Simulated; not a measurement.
Input of a run:

input.yaml

```yaml
crystal:
  lattice:
    - [2.6746398389, 0.0, 0.0]
    - [-1.3373199195, 2.3163060465, 0.0]
    - [0.0, 0.0, 4.102521]
  atoms:
    - { symbol: Ir, position: [0.6666666667, 0.3333333333, 0.5], spin: 0.6 }
    - { symbol: Co, position: [0.0, 0.0, 0.0], spin: 2.0 }
hamiltonian:
  xc: pbe
  pseudopotentials: { kind: paw }
magnetization:
  spin_polarized: true
kpoints:
  mp_grid: { grid: [11, 11, 7] }
scf:
  occupations: { method: fermi_dirac, width: 0.05 }
output:
  forces: true
  stress: true
  eigenvalues: true
```

Potentials or basis: built-in PAW.

Command:

```bash
$ dft run input.yaml --threads 2 --pin off --max-ram 5632MiB --backend cpu --events-out ev --progress --plain --runs-dir out
```

(1) Predict the band gap on the k mesh.

(2) Estimate the net moment.

(3) Predict the pressure.

(4) Estimate the site moments.

Answers

(1) none (metal or under the smearing width).

(2) 1.84 μB per cell.

(3) 5.7 GPa.

(4) Ir +0.27; Co +1.63 μB.

The PBE single point behind this (2 atoms in its input) took 5.3 s of wall time on 2 threads of Arm Neoverse V2, with a peak memory of 0.36 GiB. The host was shared with other jobs. The program was a development build.
